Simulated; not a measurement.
**CH₃FGaI: a short trajectory**

Aim: follow CH₃FGaI for 50 steps with a Nosé-Hoover thermostat (500 K) and see how far bonds stretch and how energy moves between motion and potential.

Computed with an electronic-structure code, Gaussian basis. Level: PBE/def2-SVP.

## Step 1: The geometry

The structure was relaxed beforehand with PBE0-D4 in a triple-zeta def2 set. I takes the def2 core potential; no spin-orbit term is included.

SMILES `[CH3][Ga]([F])[I]`, 7 atoms, charge 0, spin multiplicity 1.

Atoms are counted from 1 here; the program's logs count them from 0.

Bond lengths: C1–Ga2 1.945 Å, C1–H5 1.091 Å, C1–H6 1.091 Å, C1–H7 1.090 Å, Ga2–F3 1.754 Å, Ga2–I4 2.475 Å. Angles: Ga2–C1–H5 109.6°, Ga2–C1–H6 109.4°, Ga2–C1–H7 110.0°, H5–C1–H6 108.2°, H5–C1–H7 109.9°, H6–C1–H7 109.6°, C1–Ga2–F3 120.2°, C1–Ga2–I4 127.0°, F3–Ga2–I4 112.7°.

As a file:

```mol
CH3FGaI
  3D, bonds by distance, orders not assigned

  7  6  0  0  0  0  0  0  0  0999 V2000
   -0.1999    0.9117    0.4056 C   0  0
    0.3098   -0.7937   -0.3788 Ga  0  0
    1.9856   -1.1138   -0.7839 F   0  0
   -1.1831   -2.6943   -0.9119 I   0  0
   -0.9847    1.3719   -0.1962 H   0  0
   -0.5927    0.7455    1.4100 H   0  0
    0.6648    1.5727    0.4552 H   0  0
  1  2  8  0
  2  3  8  0
  2  4  8  0
  1  5  8  0
  1  6  8  0
  1  7  8  0
M  END
```

## Step 2: Dynamics

File in.yaml:

```yaml
crystal:
  periodic: [false, false, false]
  atoms:
    - {symbol: C, position_ang: [-0.199894, 0.911720, 0.405605]}
    - {symbol: Ga, position_ang: [0.309832, -0.793682, -0.378796]}
    - {symbol: F, position_ang: [1.985639, -1.113765, -0.783926]}
    - {symbol: I, position_ang: [-1.183114, -2.694338, -0.911914]}
    - {symbol: H, position_ang: [-0.984658, 1.371854, -0.196177]}
    - {symbol: H, position_ang: [-0.592655, 0.745533, 1.409980]}
    - {symbol: H, position_ang: [0.664841, 1.572679, 0.455217]}
basis:
  gaussian: {orbitals: def2-SVP}
hamiltonian: {xc: {name: PBE}}
md: {timestep: 0.5 fs, n_steps: 50, ensemble: nvt_nose_hoover, temperature: 500, initial_velocities: maxwell_boltzmann, seed: 309}
```

Started as:

```console
> dft run in.yaml --threads 4 --pin off --events-out ev --progress --plain --max-ram 10444MiB
```

The log of the run, shortened:

```text
Functional definition: PBE
  name "PBE"
  cite "Perdew, Burke & Ernzerhof, Phys. Rev. Lett. 77, 3865 (1996) doi:10.1103/PhysRevLett.77.3865"
  parent pbe
[...]
1151 factors; their error is unknown
[...]
mean field -64262.43854401 eV, -2361.6010578472 hartree, gradient 1.0e-5 eV, S^2 0.000000; 0 other end points of the search recorded, 0 dependent functions left out
[...]
reference -64262.43858076 eV, -2361.6010591977 hartree; 37, 37 occupied and 64, 64 virtual orbitals, 1151 factors
md step     0: t =     0.00 fs  T =   500.0 K  F+E_penalty+E_count = -64262.43854401 eV  E_kin = 0.323150 eV  conserved = -64262.11539402 eV  (27 SCF iters)
[...]
md step    12: t =     6.00 fs  T =   194.5 K  F+E_penalty+E_count = -64262.23926713 eV  E_kin = 0.125691 eV  conserved = -64262.11373990 eV  (30 SCF iters)
[...]
md step    24: t =    12.00 fs  T =   329.4 K  F+E_penalty+E_count = -64262.32619650 eV  E_kin = 0.212876 eV  conserved = -64262.11428043 eV  (30 SCF iters)
[...]
md step    36: t =    18.00 fs  T =    56.1 K  F+E_penalty+E_count = -64262.14736306 eV  E_kin = 0.036253 eV  conserved = -64262.11310882 eV  (30 SCF iters)
[...]
md step    48: t =    24.00 fs  T =   349.7 K  F+E_penalty+E_count = -64262.33523639 eV  E_kin = 0.225988 eV  conserved = -64262.11330683 eV  (29 SCF iters)
[...]
md step    49: t =    24.50 fs  T =   374.8 K  F+E_penalty+E_count = -64262.35168544 eV  E_kin = 0.242262 eV  conserved = -64262.11375069 eV  (29 SCF iters)
[...]
md step    50: t =    25.00 fs  T =   409.6 K  F+E_penalty+E_count = -64262.37459336 eV  E_kin = 0.264733 eV  conserved = -64262.11448274 eV  (28 SCF iters)
Total energy: -64262.37462983 eV, -2361.5987090442 hartree
Atom 0 at    -0.167940     0.940511     0.434082 Å, force     0.558466     0.119942    -1.892880 eV/Å
Atom 1 at     0.291972    -0.804553    -0.394731 Å, force     1.035460     0.595453     0.111428 eV/Å
Atom 2 at     2.044755    -1.081495    -0.756726 Å, force    -0.789565     0.069076     0.120101 eV/Å
Atom 3 at    -1.186089    -2.696334    -0.910411 Å, force    -0.279793    -0.386847    -0.125549 eV/Å
Atom 4 at    -1.029646     1.396505    -0.092508 Å, force     0.136799     0.044245    -0.152631 eV/Å
Atom 5 at    -0.496977     0.744071     1.419701 Å, force    -0.358618    -0.288555     1.854734 eV/Å
Atom 6 at     0.729135     1.601461     0.402915 Å, force    -0.302747    -0.153314     0.084797 eV/Å
Dipole moment:    -0.356516     0.377315     0.203222 e Å
```

It took 39 s on 4 threads of AMD EPYC 7B13, shared host.

## Step 3: Frames and traces

Every 4 steps, with energies from the start:

```csv
time (fs),T (K),potential (meV),conserved (meV),C1–H6 (Å)
0.0,500,0.0,0.00,1.091
2.0,332,110.8,2.14,1.039
4.0,325,113.5,0.51,1.087
6.0,194,199.3,1.65,1.168
8.0,157,223.7,2.08,1.191
10.0,348,99.4,0.59,1.134
12.0,329,112.3,1.11,1.054
14.0,267,153.1,1.28,1.054
16.0,216,186.1,0.90,1.132
18.0,56,291.2,2.29,1.188
20.0,184,207.9,1.59,1.165
22.0,371,86.6,0.31,1.084
24.0,350,103.3,2.09,1.039
```

Positions (Å) and forces (eV/Å) at 25.0 fs:

```xyz
7

C    -0.168    0.941    0.434    0.558    0.120   -1.893
Ga    0.292   -0.805   -0.395    1.035    0.595    0.111
F     2.045   -1.081   -0.757   -0.790    0.069    0.120
I    -1.186   -2.696   -0.910   -0.280   -0.387   -0.126
H    -1.030    1.397   -0.093    0.137    0.044   -0.153
H    -0.497    0.744    1.420   -0.359   -0.289    1.855
H     0.729    1.601    0.403   -0.303   -0.153    0.085
```

## Step 4: Outcome

| quantity | value |
| --- | --- |
| length | 50 steps of 0.5 fs |
| temperature, first and last frame | 500, 410 K |
| temperature, second half | mean 248 K, from 56 to 410 K |
| swing of the potential | 291 meV |
| largest change of the conserved energy | 2.32 meV |
| range of C1–H6 | 1.039 to 1.193 Å |

**Reading.** The temperature starts at 500 K and ranges from 56 to 500 K; in so small a system it swings widely. The conserved energy moves by 2.32 meV, 0.8 % of the potential's swing, so the step is short enough for this stretch. C1–H6 swings most, by 0.15 Å; no bond breaks. A run of 25 fs gives no averages.
